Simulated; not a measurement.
# Cr⁺ in [Ar] 3d5: an all-electron calculation

What are the levels of the chromium ion Cr+, how large are its shells, and how does its energy divide?

Program: a radial shooting solver on a logarithmic mesh, Libxc functionals. Level of theory: Dirac Kohn-Sham, exchange-only PBE, spin-unpolarised, spherical densities, point nucleus; open shells are shared between the two j in proportion to 2j + 1. These are calculated values, not measurements, unless marked.

## 1. What is computed

| Quantity | Value |
| --- | --- |
| element | chromium (Z = 24) |
| charge | +1 |
| electrons | 23 |
| configuration | [Ar] 3d5 |

The outer shells:

Cr⁺
```
[Ar] core
3d [↑ ][↑ ][↑ ][↑ ][↑ ]
```

## 2. The run

Settings of this run:

```text
Z 24
configuration [Ar] 3d5 4s0 4p0
relativity Dirac
functional pbe,
spin unpolarised
j_filling average
nucleus point
c 137.035999084
```

What does the calculation give?

**Answer**, as computed:

```
                        quantity                   value
                    total energy     -1049.29658 hartree
exchange-correlation share of it                  4.52 %
                            −T/E                  1.0126
          highest occupied level        3d5/2, -9.128 eV
    most extended occupied level  3d5/2, <r> = 1.45 bohr
 radius at density 0.001 e/bohr³               3.69 bohr
    maxima of the radial density                       3
         ionisation energy, NIST        16.486 (exp.) eV
```

**Reading.** The radial density shows 3 maxima for 3 occupied principal shells. −T/E is 1.013: with relativity the kinetic term as defined here no longer equals −E. The top level binds by 9.128 eV, 55 % of the NIST ionisation energy of 16.486 eV; the potential of a semilocal functional falls off too fast, so its top eigenvalue is too shallow. Spin polarisation and multiplet splitting are left out.

**Sources of the measured values.**

NIST reports: ionisation energy of Cr⁺ 16.4863 eV.

The run behind this needed 0.11 s of wall time on one thread (processor not recorded).
